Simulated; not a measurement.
**Molecular dynamics of RbCu$_{2}$Se$_{2}$O$_{10}$**

input.yaml

```yaml
accuracy: low
crystal:
  lattice:
    - [4.953359, -3.154159, 0.0]
    - [4.953359, 3.154159, 0.0]
    - [-4.481382, 0.0, 7.796222]
  atoms:
    - { symbol: Rb, position: [0.42818003, 0.57466463, 0.4866142] }
    - { symbol: Cu, position: [0.52591071, -0.0284327, -0.00086028] }
    - { symbol: Cu, position: [0.05570219, 0.49991573, 0.00794775] }
    - { symbol: Se, position: [0.91775441, 0.92588965, 0.72873643] }
    - { symbol: Se, position: [0.08006541, 0.04717474, 0.27196612] }
    - { symbol: O, position: [0.7485936, 0.80342215, 0.7616467] }
    - { symbol: O, position: [0.16103666, 0.13101684, 0.15452628] }
    - { symbol: O, position: [0.85557855, 0.92314903, 0.52459245] }
    - { symbol: O, position: [0.19323861, 0.17325251, 0.48436681] }
    - { symbol: O, position: [0.88482294, 0.23835331, 0.86244263] }
    - { symbol: O, position: [0.24361036, 0.79478058, 0.83181282] }
    - { symbol: O, position: [0.16428362, 0.71890867, 0.22032171] }
    - { symbol: O, position: [0.75781374, 0.14896939, 0.23055177] }
    - { symbol: O, position: [0.33239348, 0.26803984, 0.96337998] }
    - { symbol: O, position: [0.72890115, 0.64746375, 0.00624839] }
basis:
  ecutwfc: 420.0
kpoints:
  mp_grid: { grid: [2, 2, 2] }
hamiltonian:
  xc: pbe
  dispersion: d3bj
scf:
  occupations: { method: fermi_dirac, width: 0.05 }
  lower_state_search: "off"
md:
  timestep: 1.5
  n_steps: 100
  ensemble: nvt_langevin
  temperature: 2400.0
  initial_velocities: maxwell_boltzmann
  seed: 552396
  friction: 0.02
```

Launched with:

```bash
$ dft run input.yaml --threads 1 --pin off --max-ram 3072MiB --backend cpu --events-out ev --progress --plain --runs-dir out
```

It goes on from the last frame of an earlier run, with new velocities.

Output, in part (one step line in 4):

```
md step     0: t =     0.00 fs  T =  2240.0 K  F+E_penalty+E_count = -33114.44911549 eV  E_kin = 4.343136 eV  (10 SCF iters)
md step     4: t =     6.00 fs  T =  1951.5 K  F+E_penalty+E_count = -33113.75864299 eV  E_kin = 3.783803 eV  (12 SCF iters)
md step     8: t =    12.00 fs  T =  2333.2 K  F+E_penalty+E_count = -33113.45081822 eV  E_kin = 4.523826 eV  (9 SCF iters)
md step    12: t =    18.00 fs  T =  2570.1 K  F+E_penalty+E_count = -33112.85784405 eV  E_kin = 4.983164 eV  (10 SCF iters)
md step    16: t =    24.00 fs  T =  1785.6 K  F+E_penalty+E_count = -33111.67713385 eV  E_kin = 3.462012 eV  (11 SCF iters)
md step    20: t =    30.00 fs  T =  2532.8 K  F+E_penalty+E_count = -33112.36789367 eV  E_kin = 4.910798 eV  (15 SCF iters)
md step    24: t =    36.00 fs  T =  2081.7 K  F+E_penalty+E_count = -33111.96419222 eV  E_kin = 4.036276 eV  (8 SCF iters)
md step    28: t =    42.00 fs  T =  1855.0 K  F+E_penalty+E_count = -33111.25175123 eV  E_kin = 3.596596 eV  (10 SCF iters)
md step    32: t =    48.00 fs  T =  1860.2 K  F+E_penalty+E_count = -33110.96022355 eV  E_kin = 3.606777 eV  (12 SCF iters)
md step    36: t =    54.00 fs  T =  1948.5 K  F+E_penalty+E_count = -33110.83050374 eV  E_kin = 3.777855 eV  (12 SCF iters)
md step    40: t =    60.00 fs  T =  2143.4 K  F+E_penalty+E_count = -33110.96564059 eV  E_kin = 4.155796 eV  (13 SCF iters)
md step    44: t =    66.00 fs  T =  2592.3 K  F+E_penalty+E_count = -33111.47156316 eV  E_kin = 5.026161 eV  (10 SCF iters)
md step    48: t =    72.00 fs  T =  2468.6 K  F+E_penalty+E_count = -33112.17609006 eV  E_kin = 4.786278 eV  (10 SCF iters)
md step    52: t =    78.00 fs  T =  3196.9 K  F+E_penalty+E_count = -33112.13682219 eV  E_kin = 6.198385 eV  (10 SCF iters)
md step    56: t =    84.00 fs  T =  2505.8 K  F+E_penalty+E_count = -33111.65326646 eV  E_kin = 4.858491 eV  (13 SCF iters)
md step    60: t =    90.00 fs  T =  1891.2 K  F+E_penalty+E_count = -33110.76535910 eV  E_kin = 3.666802 eV  (14 SCF iters)
md step    64: t =    96.00 fs  T =  2296.7 K  F+E_penalty+E_count = -33111.18139539 eV  E_kin = 4.453099 eV  (11 SCF iters)
md step    68: t =   102.00 fs  T =  3138.9 K  F+E_penalty+E_count = -33112.72688365 eV  E_kin = 6.085962 eV  (10 SCF iters)
md step    72: t =   108.00 fs  T =  3322.0 K  F+E_penalty+E_count = -33113.73849494 eV  E_kin = 6.440946 eV  (11 SCF iters)
md step    76: t =   114.00 fs  T =  2892.1 K  F+E_penalty+E_count = -33113.86556907 eV  E_kin = 5.607523 eV  (12 SCF iters)
md step    80: t =   120.00 fs  T =  2081.1 K  F+E_penalty+E_count = -33113.07304585 eV  E_kin = 4.035029 eV  (13 SCF iters)
md step    84: t =   126.00 fs  T =  2541.3 K  F+E_penalty+E_count = -33113.01062753 eV  E_kin = 4.927383 eV  (10 SCF iters)
md step    88: t =   132.00 fs  T =  2623.2 K  F+E_penalty+E_count = -33112.55899069 eV  E_kin = 5.086178 eV  (10 SCF iters)
md step    92: t =   138.00 fs  T =  2307.6 K  F+E_penalty+E_count = -33111.72483825 eV  E_kin = 4.474270 eV  (11 SCF iters)
md step    96: t =   144.00 fs  T =  2134.7 K  F+E_penalty+E_count = -33111.70238909 eV  E_kin = 4.138959 eV  (11 SCF iters)
md step   100: t =   150.00 fs  T =  2097.7 K  F+E_penalty+E_count = -33111.76634702 eV  E_kin = 4.067247 eV  (14 SCF iters)
```

All steps were run. A run of 0.15 ps of so small a system gives no equilibrium averages. Limits of this set-up: coarse k mesh, odd electron count without spin, low accuracy level.

Mean squared displacements from the first frame to the last, about the centre of mass: Rb 0.44 Å², Cu 0.45 Å², Se 0.14 Å², O 0.58 Å².

Last frame:

```xyz
15
Lattice="4.9534 -3.1542 0.0000 4.9534 3.1542 0.0000 -4.4814 0.0000 7.7962" Properties=species:S:1:pos:R:3
Rb 2.792 0.162 4.106
Cu 1.823 -1.313 0.514
Cu 1.670 1.690 0.086
Se 6.011 0.447 5.693
Se -1.039 0.093 2.110
O 4.774 1.361 5.935
O 0.768 0.354 1.370
O 6.147 -0.030 4.102
O -1.328 0.572 3.781
O 2.395 -1.597 5.888
O 1.377 2.066 6.351
O 3.276 1.891 1.410
O 3.108 -1.664 1.597
O -1.899 0.234 7.556
O 6.231 0.047 1.002
```

Run time: 14 min on 1 thread of Arm Neoverse V2, with other jobs on the host, peak memory 0.67 GiB.
